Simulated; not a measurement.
# Hf3N2: Cl on a N site, part 2 of 4

What does Cl on a N site do to the electrons of Hf3N2 (R-3m host)? The defect is relaxed in a supercell and its densities are compared with the perfect crystal's.

DFT PBE, scalar-relativistic, plane waves, PAW.

**3. Relaxing the defect cell**

Atoms within 3.2 Å of the site are nudged at random by about 0.03 Å, and the nearest get small starting moments, so that symmetry and spin can break.

The input, input.yaml:

```yaml
crystal:
  lattice:
    - [6.397704, 0.0, 0.0]
    - [-1.599426, -0.923429, -7.754843]
    - [-1.599426, 8.310861, -1.0e-06]
  atoms:
    - { symbol: Hf, position: [0.350485, 0.661745, 0.740194] }
    - { symbol: Hf, position: [0.017151, 0.661743, 0.40686] }
    - { symbol: Hf, position: [0.683818, 0.661744, 0.073527] }
    - { symbol: Hf, position: [0.850485, 0.661745, 0.740194] }
    - { symbol: Hf, position: [0.517151, 0.661743, 0.40686] }
    - { symbol: Hf, position: [0.183818, 0.661744, 0.073527] }
    - { symbol: Hf, position: [0.8139517768, 0.3347450899, 0.9270096768], spin: 0.5 }
    - { symbol: Hf, position: [0.4861259732, 0.3368030729, 0.5898234069], spin: 0.5 }
    - { symbol: Hf, position: [0.149515, 0.338255, 0.259806] }
    - { symbol: Hf, position: [0.3200954618, 0.3410116451, 0.9257784729], spin: 0.5 }
    - { symbol: Hf, position: [0.982849, 0.338257, 0.59314] }
    - { symbol: Hf, position: [0.649515, 0.338255, 0.259806] }
    - { symbol: Hf, position: [0.0, 0.0, 0.0] }
    - { symbol: Hf, position: [0.6635062887, 0.0036393844, 0.6676616206], spin: 0.5 }
    - { symbol: Hf, position: [0.333333, 0.999999, 0.333333] }
    - { symbol: Hf, position: [0.5002486104, 0.0032253614, 0.0064786763], spin: 0.5 }
    - { symbol: Hf, position: [0.1725590038, 0.0034589009, 0.6683141598], spin: 0.5 }
    - { symbol: Hf, position: [0.833333, 0.999999, 0.333333] }
    - { symbol: Cl, position: [0.4886508067, 0.1668030571, 0.794997734], spin: 0.5 }
    - { symbol: "N", position: [0.163072538, 0.1657838818, 0.4655886724] }
    - { symbol: "N", position: [0.8202668083, 0.1579573638, 0.124685783] }
    - { symbol: "N", position: [0.9951015054, 0.1664750203, 0.7930500203] }
    - { symbol: "N", position: [0.6543875175, 0.1657728507, 0.4593434997] }
    - { symbol: "N", position: [0.3226171008, 0.1641724973, 0.1272971688] }
    - { symbol: "N", position: [0.6827289914, 0.8369214868, 0.8722290934] }
    - { symbol: "N", position: [0.3466085015, 0.8388697272, 0.5377137152] }
    - { symbol: "N", position: [0.00993, 0.835748, 0.203972] }
    - { symbol: "N", position: [0.1790368561, 0.8376530344, 0.8724434826] }
    - { symbol: "N", position: [0.843263, 0.835747, 0.537305] }
    - { symbol: "N", position: [0.50993, 0.835748, 0.203972] }
magnetization:
  spin_polarized: true
basis:
  ecutwfc: 420
  fft_grid_basis: typed
kpoints:
  mp_grid: { grid: [2, 2, 2] }
hamiltonian:
  xc: pbe
  pseudopotentials: { kind: paw }
scf:
  occupations: { method: gaussian, width: 0.05 }
output:
  forces: true
  stress: false
  eigenvalues: false
  bader: false
  write_density: false
  volumetric_format: npy
  populations: true
relax:
  adjacent_minimum: "off"
  max_steps: 30
  f_tol: 0.05
```

The run is started by

```
$ dft run input.yaml --threads 4 --pin off --max-ram 10240MiB --backend cpu --events-out ev --progress --plain --runs-dir out
```

What it wrote:

```text
settings of this run that can trade accuracy for cost: output.eigenvalues: false. Do not mix this run's numbers with those of runs without the same settings; the input reference describes each key
Warning: RAYON_NUM_THREADS=4 ignored (pool sized by the plan → 4); use --threads N
Engine: dft, aarch64-unknown-linux-gnu
Pseudopotentials: kind: paw
Pseudopotential: Hf, paw, valence charge 26, recommended cutoff 420 eV (normal), Hf.paw
Pseudopotential: Cl, paw, valence charge 7, recommended cutoff 420 eV (normal), Cl.paw
Pseudopotential: N, paw, valence charge 5, recommended cutoff 420 eV (normal), N.paw
Functional definition: PBE
  parameter kappa = 0.804
  parameter beta = 0.06672455060314922
  exchange = pbe_x(kappa = kappa, mu = beta*pi^2/3)
  correlation = pbe_c(beta = beta)
Crystal: 30 atoms, lattice volume = 412.328 Å³
Basis set: ecut = 420 eV, 8073 PW (Γ), exchange–correlation on 90×108×120 points (8 copies of the dense FFT grid, shifted against one another)
Bands: 321, of which v1, the nominal top of the filled ones, is band 265 counted from 1 (264 counted from 0)
Symmetry: 1 space group operations
Space group: P1 (ITA 1), of the structure as read, at distance tolerance 7.4e-5 Å
Magnetic group: BNS 1.1 (UNI 1), of the structure as read, at distance tolerance 7.4e-5 Å
k-points: 8
Non-local potential: Hf, projectors of the file, l = 0: 3, l = 1: 2, l = 2: 2, l = 3: 3
Non-local potential: Cl, projectors of the file, l = 0: 2, l = 1: 2, l = 2: 2
Non-local potential: N, projectors of the file, l = 0: 2, l = 1: 2, l = 2: 1
PAW form: soft (Blöchl's): semilocal exchange-correlation on the pseudo side does not see the compensation charge
PAW one-centre angular grid: Hf, 590 points (default); XC on 64 Gauss nodes
PAW one-centre angular grid: Cl, 110 points (default); XC on 64 Gauss nodes
PAW one-centre angular grid: N, 110 points (default); XC on 64 Gauss nodes
Initial density: superposition of atomic densities (chi_scale 0.1, normalization cell, long waves kept (reshape's long-wave potential 0.71 eV rms))
Starting moments: Σ|m| = 3.5 μB on 7 of 30 sites
Initial wavefunctions: pseudopotential atomic-orbital guess
Functional: x = pbe(κ = 0.804, μ = 0.2195149727645171), c = pbe(β = 0.06672455060314922)
SCF iter   1: F=—  HF=-288363.548017 eV  |F-HF|=—  |Δ(HF+E_count)|=         —  Δρ=4.93e-2 (↑4.93e-2 ↓4.42e-2)  dr2=2.95e2  dr2_m=1.89e-1  M=0.518 μB ∫|m|=1.005 μB  β_m=0.30  ethr=3.10e-3  ⟨swp⟩=5.4  Hψ=14844  notcnv=0  defer=205
Mixer restart at iter 1: flushing history
preconditioner: auto → Resta (q_TF=auto, 2.845 Å⁻¹)  ε∞=6.3  [insulator: Δε(μ)=0.054 eV  Ē_g=17.670 eV  σ=0.050 eV  W_gap=0.55  n_scr=160 (ndim 8)  ℏωp=40.6 eV  f_vac=0.000  D(μ)=4.67/eV (n_scr^D=18)  ε∞_Penn≈6.3]
spin=Collinear: Resta preconditioning applied to the charge; magnetization (m = ρ↑ − ρ↓) channel mixes plain (no charge-response kernel on spin).
SCF iter   2: F=—  HF=-288334.468753 eV  |F-HF|=—  |Δ(HF+E_count)|=    2.91e1  Δρ=2.83e-2 (↑2.83e-2 ↓2.51e-2)  dr2=8.44e1  dr2_m=1.04e-1  M=0.333 μB ∫|m|=0.814 μB  β_m=0.46  ethr=3.10e-3  ⟨swp⟩=2.9  Hψ=7534  notcnv=0  defer=791
preconditioner: auto → Kerker (q_TF=auto, 2.845 Å⁻¹)  [metal: Δε(μ)=0.045 eV  Ē_g=17.841 eV  σ=0.050 eV  W_gap=0.41  n_scr=160 (ndim 8)  ℏωp=40.6 eV  f_vac=0.000  D(μ)=7.97/eV (n_scr^D=48)]
spin=Collinear: Kerker preconditioning applied to the charge; magnetization (m = ρ↑ − ρ↓) channel mixes plain (no charge-response kernel on spin).
SCF iter   3: F=—  HF=-288322.885318 eV  |F-HF|=—  |Δ(HF+E_count)|=    1.16e1  Δρ=1.01e-2 (↑9.76e-3 ↓1.01e-2)  dr2=3.01e0  dr2_m=1.59e-2  M=0.147 μB ∫|m|=0.468 μB  β_m=0.49  ethr=3.10e-3  ⟨swp⟩=3.2  Hψ=9226  notcnv=0  defer=785
SCF iter   4: F=—  HF=-288323.351215 eV  |F-HF|=—  |Δ(HF+E_count)|=   4.66e-1  Δρ=6.61e-3 (↑6.00e-3 ↓6.61e-3)  dr2=1.61e0  dr2_m=4.18e-3  M=0.093 μB ∫|m|=0.305 μB  β_m=0.64  ethr=5.69e-4  ⟨swp⟩=2.5  Hψ=6060  notcnv=0  defer=785
SCF iter   5: F=—  HF=-288323.496149 eV  |F-HF|=—  |Δ(HF+E_count)|=   1.45e-1  Δρ=2.60e-3 (↑2.58e-3 ↓2.60e-3)  dr2=3.18e-1  dr2_m=5.22e-4  M=0.032 μB ∫|m|=0.133 μB  β_m=0.61  ethr=3.04e-4  ⟨swp⟩=2.4  Hψ=8266  notcnv=0  defer=781
SCF iter   6: F=—  HF=-288323.426437 eV  |F-HF|=—  |Δ(HF+E_count)|=   6.97e-2  Δρ=1.15e-3 (↑1.15e-3 ↓1.06e-3)  dr2=6.80e-2  dr2_m=6.36e-5  M=0.001 μB ∫|m|=0.040 μB  β_m=0.75  ethr=5.99e-5  ⟨swp⟩=2.0  Hψ=7461  notcnv=0  defer=781
SCF iter   7: F=—  HF=-288323.438736 eV  |F-HF|=—  |Δ(HF+E_count)|=         —  Δρ=4.89e-4 (↑4.89e-4 ↓4.74e-4)  dr2=9.70e-3  dr2_m=6.73e-6  M=-0.001 μB ∫|m|=0.012 μB  β_m=0.75  ethr=1.28e-5  ⟨swp⟩=2.1  Hψ=9440  notcnv=0  defer=781
Mixer restart at iter 7: flushing history
SCF iter   8: F=—  HF=-288323.437467 eV  |F-HF|=—  |Δ(HF+E_count)|=   1.27e-3  Δρ=3.42e-4 (↑3.42e-4 ↓3.34e-4)  dr2=2.54e-3  dr2_m=1.51e-6  M=-0.001 μB ∫|m|=0.007 μB  β_m=0.62  ethr=1.83e-6  ⟨swp⟩=3.1  Hψ=9828  notcnv=0  defer=781
SCF iter   9: F=—  HF=-288323.435994 eV  |F-HF|=—  |Δ(HF+E_count)|=   1.47e-3  Δρ=1.59e-4 (↑1.59e-4 ↓1.53e-4)  dr2=1.19e-3  dr2_m=8.72e-7  M=-0.001 μB ∫|m|=0.005 μB  β_m=0.70  ethr=4.79e-7  ⟨swp⟩=3.0  Hψ=9665  notcnv=0  defer=781
SCF iter  10: F=—  HF=-288323.435967 eV  |F-HF|=—  |Δ(HF+E_count)|=   2.68e-5  Δρ=7.37e-5 (↑7.23e-5 ↓7.37e-5)  dr2=3.31e-4  dr2_m=1.10e-7  M=-0.000 μB ∫|m|=0.002 μB  β_m=0.85  ethr=2.25e-7  ⟨swp⟩=2.1  Hψ=9119  notcnv=0  defer=781
SCF iter  11: F=—  HF=-288323.435937 eV  |F-HF|=—  |Δ(HF+E_count)|=   2.98e-5  Δρ=4.76e-5 (↑4.76e-5 ↓4.67e-5)  dr2=1.06e-4  dr2_m=1.13e-8  M=-0.000 μB ∫|m|=0.001 μB  β_m=0.78  ethr=6.24e-8  ⟨swp⟩=2.1  Hψ=8247  notcnv=0  defer=781
SCF iter  12: F=-288323.435913 eV  HF=-288323.435927 eV  |F-HF|=1.35e-5  |Δ(HF+E_count)|=   1.08e-5  Δρ=1.81e-5 (↑1.81e-5 ↓1.80e-5)  dr2=1.33e-5  dr2_m=4.68e-10  M=-0.000 μB ∫|m|=0.000 μB  ethr=1.18e-8  ⟨swp⟩=3.0  Hψ=18884  notcnv=0
WARN: the starting moments were not kept: the SCF closed with an absolute magnetisation of 1.0e-4 μB, where they sum to 3.5 μB in size (7 sites). That is at most 0.1 of that sum. Measured as dr2_m measures the in/out step, that magnetisation stands 1.5e-10 eV from none, at or under the dr2_threshold of 6.3e-5 eV: it is no larger than a step whose dr2_m would equal this threshold. The system may hold no moment; this SCF shows only that its start led to no more than that. To try another start: raise the starting moments (crystal.atoms[].spin, magnetization.per_species, magnetization.initial_magnetization, or on a non-collinear deck that types none of these the spinor_matrix: blocks that start its atoms; where the total moment is fixed, keep their sum and leave initial_magnetization as it is; typed ones take the place of any that the run laid by itself, positive ones on a crystal's lanthanoids without a Hubbard term where scf.initial_density.shell_occupations: [] is typed) or, if the notice of its spin-set hold's release reads "site moments contracting" or "site moments show no strong build", lengthen the hold (scf.mixing.spin_hold: { on: { confirm: 4 } }). Each may lead to a state that holds a moment. A second SCF, from the converged charge density, with the starting moments and any scf.initial_density.shell_occupations laid on it anew, would have followed, and was not run: the deck does not ask for one (magnetization.retry_lost_moments is false, the default). To let it run, set magnetization.retry_lost_moments: true and run the deck again, where that key's refused combinations let it; where memory then withholds it, that run's warning says so.
SCF 1 converged in 12 iterations: F = -288323.435913 eV  dr2 = 1.33e-5
relax step   1: F+E_penalty+E_count = -288323.43591315 eV  Δ(F+E_penalty+E_count) = +0.000e0 eV  max|allowed force component| = 3.369e0 eV/Å  Δτ_max = 0.0000 Å  (12 SCF iters, dr2 threshold 6.25e-5 eV, accepted)
[... 19 lines left out ...]
relax step   2: F+E_penalty+E_count = -288325.35523251 eV  Δ(F+E_penalty+E_count) = -1.919e0 eV  max|allowed force component| = 9.170e-1 eV/Å  Δτ_max = 0.1949 Å  (9 SCF iters, dr2 threshold 1.00e-4 eV, accepted)
[... 13 lines left out ...]
relax step   3: F+E_penalty+E_count = -288325.59089812 eV  Δ(F+E_penalty+E_count) = -2.357e-1 eV  max|allowed force component| = 4.552e-1 eV/Å  Δτ_max = 0.0922 Å  (8 SCF iters, dr2 threshold 5.26e-5 eV, accepted)
[... 13 lines left out ...]
relax step   4: F+E_penalty+E_count = -288325.68479364 eV  Δ(F+E_penalty+E_count) = -9.390e-2 eV  max|allowed force component| = 1.397e-1 eV/Å  Δτ_max = 0.0422 Å  (9 SCF iters, dr2 threshold 1.54e-5 eV, accepted)
[... 14 lines left out ...]
relax step   5: F+E_penalty+E_count = -288325.68722277 eV  Δ(F+E_penalty+E_count) = -2.429e-3 eV  max|allowed force component| = 2.194e-1 eV/Å  Δτ_max = 0.0269 Å  (10 SCF iters, accepted)
[... 11 lines left out ...]
relax step   6: F+E_penalty+E_count = -288325.69256485 eV  Δ(F+E_penalty+E_count) = -5.342e-3 eV  max|allowed force component| = 7.350e-2 eV/Å  Δτ_max = 0.0169 Å  (7 SCF iters, dr2 threshold 4.54e-6 eV, accepted)
[... 13 lines left out ...]
relax step   7: F+E_penalty+E_count = -288325.69311371 eV  Δ(F+E_penalty+E_count) = -5.489e-4 eV  max|allowed force component| = 2.483e-2 eV/Å  Δτ_max = 0.0078 Å  (9 SCF iters, accepted)
SCF converged after 9 iterations
Magnetization: 0.0000 μB (265.0000 up, 265.0000 down)
Absolute magnetization: 0.0000 μB (∫|ρ↑−ρ↓|, with the PAW one-centre terms)
Spin contamination: 0.0000 ħ² per cell (⟨S²⟩ above its minimum at these occupations)
Per-site moments (μB) at R_I (Å): [(-1.1496708899395116e-8, 0.9332165573761222), (-1.2425103005941771e-8, 0.9312532646511572), (2.2138424009250264e-8, 0.9325484803964651), (-1.6404784511198758e-8, 0.9346988738711686), (6.1221786990623685e-9, 0.9158040909073544), (-2.1298428039038657e-8, 0.9199199761522108), (6.619524810459691e-8, 0.9403497668077115), (3.932931438419471e-8, 0.9428705928206549), (1.5768101169784652e-8, 0.9339853605438277), (-4.37121737730799e-8, 0.943054983070869), (-9.395402801338668e-9, 0.9245207545188632), (-7.403983338329158e-9, 0.9248020449939972), (2.427385544724432e-9, 0.9208633323830451), (1.7405231696842597e-9, 0.8873765240557946), (1.6436231343026327e-9, 0.9224414605726163), (-3.5424734347562656e-9, 0.8785949491646966), (-4.313840126148289e-9, 0.8793045805008883), (1.2560609557586583e-9, 0.9204170775484701), (6.635387637128954e-10, 0.997267902304686), (-1.6627796583145596e-8, 0.9224414605726163), (-2.6338079853211708e-8, 0.9204170775484701), (8.115469981671876e-9, 0.9208633323830451), (-2.269683367912894e-9, 0.9259925850435617), (5.494048490505958e-9, 0.9248020449939972), (-4.856711694612637e-9, 0.9265023705991512), (-9.511995011203218e-9, 0.9228154613093702), (9.908072268362059e-9, 0.9199199761522108), (6.333942965137792e-9, 0.9275400135276106), (1.840839428829265e-9, 0.8793045805008883), (3.3256270754579145e-9, 0.8785949491646966)]
Free energy (F): -288325.693114 eV
Harris-Foulkes:  -288325.693114 eV  (|F-HF|=7.93e-8)
Internal energy: -288325.689559 eV  (E = F + TS)
E sigma→0 (E₀):  -288325.691336 eV
Entropy (-TS):   -0.003555 eV (-0.118 meV/atom)
Fermi energy:    22.474776 eV
--- Per-component energies (eV) ---
  E_band       = 2460.243908
  E_kinetic    = 9283.597440
  E_local      = -87914.516976  (includes V_loc(G=0)·N_el)
  E_nonlocal   = -21859.657607
  E_hartree    = 41678.683877
  E_xc         = -6198.304913
  E_vxc        = -5795.313694  (∫ρ·V_xc dr)
  E_paw        = -126764.266375  (= ΣΔE_a)
  E_vpaw       = 25388.769846  (= ΣTr[D̂ρ^β])
  E_aug_tail   = 0.001125  (compensation charges beyond the density's cutoff)
  E_ewald      = -96551.226130
  E_smearing   = -0.003555  (= −TS)
  E_closure    = -0.000000  (closes the sum)
  Σ components = -288325.693114   (vs F -288325.693114, Δ=0.00e0)
--- Forces (eV/Å), atoms counted from 1 ---
  atom   1  Hf    -0.00623426     0.00663272    -0.00825430
  atom   2  Hf    -0.00072807     0.01615601    -0.00465461
  atom   3  Hf     0.00032756     0.00498954    -0.00399252
  atom   4  Hf     0.00044320     0.01399667     0.01655235
  atom   5  Hf     0.00565913     0.00862144     0.00616548
  atom   6  Hf     0.01785542     0.00078352     0.00681351
  atom   7  Hf     0.01558065     0.01591656    -0.01379570
  atom   8  Hf    -0.00529317    -0.01797558    -0.01606067
  atom   9  Hf     0.00352282    -0.00417039     0.01057112
  atom  10  Hf     0.01008054    -0.00845103     0.00922473
  atom  11  Hf    -0.00195095    -0.00500352     0.00412931
  atom  12  Hf    -0.00118382    -0.00264837    -0.00112104
  atom  13  Hf    -0.00182548    -0.00649316     0.00396191
  atom  14  Hf    -0.01334978     0.02483018    -0.02163980
  atom  15  Hf    -0.01330673     0.00127433    -0.00292750
  atom  16  Hf     0.00897057     0.01978896     0.01382811
  atom  17  Hf     0.00475355    -0.00200248     0.00073036
  atom  18  Hf    -0.00599155    -0.00346236     0.00144327
  atom  19  Cl    -0.01121972    -0.00343638     0.01807110
  atom  20  N      0.02143294     0.01606316    -0.00099825
  atom  21  N     -0.00717346    -0.01493864    -0.00457780
  atom  22  N      0.01476078     0.00428727    -0.00011778
  atom  23  N      0.00798006     0.00995692     0.01326426
  atom  24  N      0.00164064     0.00005863    -0.00465805
  atom  25  N     -0.00840161    -0.01147817    -0.01629400
  atom  26  N      0.00308086    -0.01018254    -0.00764705
  atom  27  N     -0.01182553    -0.01178757     0.00129665
  atom  28  N     -0.01556150    -0.00151965     0.00573605
  atom  29  N      0.00334524    -0.02108457     0.00130030
  atom  30  N     -0.01508103    -0.01878542    -0.00665461
  max |Σ_I F_I| component: 3.07e-4 eV/Å
--- Relaxed structure (7 steps of the walk, 7 accepted, 0 SCFs on fresh bases) ---
  F+E_penalty+E_count = -288325.69311371 eV   max|allowed force component| = 2.483e-2 eV/Å
  atoms:
    - { symbol: Hf, position: [0.3508830178802551, 0.6638890153079607, 0.7420073248126346] }
    - { symbol: Hf, position: [0.016105571600508628, 0.6556939526666108, 0.4065130335310255] }
    - { symbol: Hf, position: [0.6858446677620444, 0.6642794466724217, 0.07490866246620563] }
    - { symbol: Hf, position: [0.8515017128392903, 0.6595842400939702, 0.7424679970350675] }
    - { symbol: Hf, position: [0.5175878765308717, 0.6637585031151282, 0.4033179798068546] }
    - { symbol: Hf, position: [0.18689771799225566, 0.6695663814226851, 0.07717953807351792] }
    - { symbol: Hf, position: [0.8445307643236147, 0.3548531064940762, 0.9405224980651284] }
    - { symbol: Hf, position: [0.4814156861073464, 0.35379671213759034, 0.5732881120139806] }
    - { symbol: Hf, position: [0.14958880012186537, 0.3358662558364696, 0.259549640874539] }
    - { symbol: Hf, position: [0.30549796397748896, 0.35625423214523533, 0.9397221553172608] }
    - { symbol: Hf, position: [0.9813382907415494, 0.33144024505247954, 0.5928022146299168] }
    - { symbol: Hf, position: [0.6480826633910889, 0.3351866200696089, 0.25734922489133827] }
    - { symbol: Hf, position: [0.0010710613039280588, 0.0021292434719128303, -0.0018336456905589133] }
    - { symbol: Hf, position: [0.6746287772316487, -0.013688663506105458, 0.6572434619537217] }
    - { symbol: Hf, position: [0.33306072776823, 1.001598412113322, 0.3358040772796073] }
    - { symbol: Hf, position: [0.5025520534272507, -0.011002001051146652, 0.013045163245063955] }
    - { symbol: Hf, position: [0.14758000743158217, -0.014244237726654169, 0.6557882184979649] }
    - { symbol: Hf, position: [0.8354411526679648, 1.0010535366612299, 0.33092314227772723] }
    - { symbol: Cl, position: [0.494666528078208, 0.18109677705315166, 0.7971494218404759] }
    - { symbol: N, position: [0.15697869470502543, 0.16581207753554736, 0.46412404239462907] }
    - { symbol: N, position: [0.8235853826061897, 0.16765281262999185, 0.130551130511379] }
    - { symbol: N, position: [0.9904775366973662, 0.16490959929561294, 0.7947091842561128] }
    - { symbol: N, position: [0.6583632470081346, 0.16605123500913085, 0.46345030516343605] }
    - { symbol: N, position: [0.3260929459034775, 0.1678705989545411, 0.12981691089309272] }
    - { symbol: N, position: [0.677909137070933, 0.8328809315649521, 0.8692498576577439] }
    - { symbol: N, position: [0.3424756621086587, 0.8318632543184112, 0.5352751381312514] }
    - { symbol: N, position: [0.010067951303733919, 0.8338302664396526, 0.2033302999351846] }
    - { symbol: N, position: [0.17634534186529696, 0.8348376526334838, 0.8698442020576456] }
    - { symbol: N, position: [0.8419105700524152, 0.8264362802108757, 0.5338732014899414] }
    - { symbol: N, position: [0.5110522299017752, 0.8325078873778514, 0.20627168928811077] }
--- Löwdin populations: 30 sites ---
  site symbol       q [e]    m [muB]
     0     Hf     25.5767    -0.0000
     1     Hf     25.5942    -0.0000
     2     Hf     25.5869     0.0000
     3     Hf     25.6023    -0.0000
     4     Hf     25.6165     0.0000
     5     Hf     25.6050    -0.0000
     6     Hf     25.7770     0.0000
     7     Hf     25.7900     0.0000
     8     Hf     25.5950     0.0000
     9     Hf     25.7825    -0.0000
    10     Hf     25.5675    -0.0000
    11     Hf     25.5709    -0.0000
    12     Hf     25.2715     0.0000
    13     Hf     25.3676     0.0000
    14     Hf     25.2839     0.0000
    15     Hf     25.3834    -0.0000
    16     Hf     25.3645    -0.0000
    17     Hf     25.3079     0.0000
    18     Cl      6.6855    -0.0000
    19      N      5.6549    -0.0000
    20      N      5.6569    -0.0000
    21      N      5.6811     0.0000
    22      N      5.6656    -0.0000
    23      N      5.6659     0.0000
    24      N      5.6615    -0.0000
    25      N      5.6552    -0.0000
    26      N      5.6633     0.0000
    27      N      5.6623     0.0000
    28      N      5.6032     0.0000
    29      N      5.6216     0.0000
  spilling = 0.002792 (of n_electrons = 530.000000)
settings of this run that can trade accuracy for cost: output.eigenvalues: false. Do not mix this run's numbers with those of runs without the same settings; the input reference describes each key
```

Wall time 8.4 min (4 threads of Arm Neoverse V1, shared host); peak memory 3.5 GiB.

| step | energy from step 1 (eV) | largest force component (eV/Å) |
| --- | --- | --- |
| 1 | 0.000 | 3.369 |
| 2 | -1.919 | 0.917 |
| 3 | -2.155 | 0.455 |
| 4 | -2.249 | 0.140 |
| 5 | -2.251 | 0.219 |
| 6 | -2.257 | 0.073 |
| 7 | -2.257 | 0.025 |

[end of part 2 of 4]
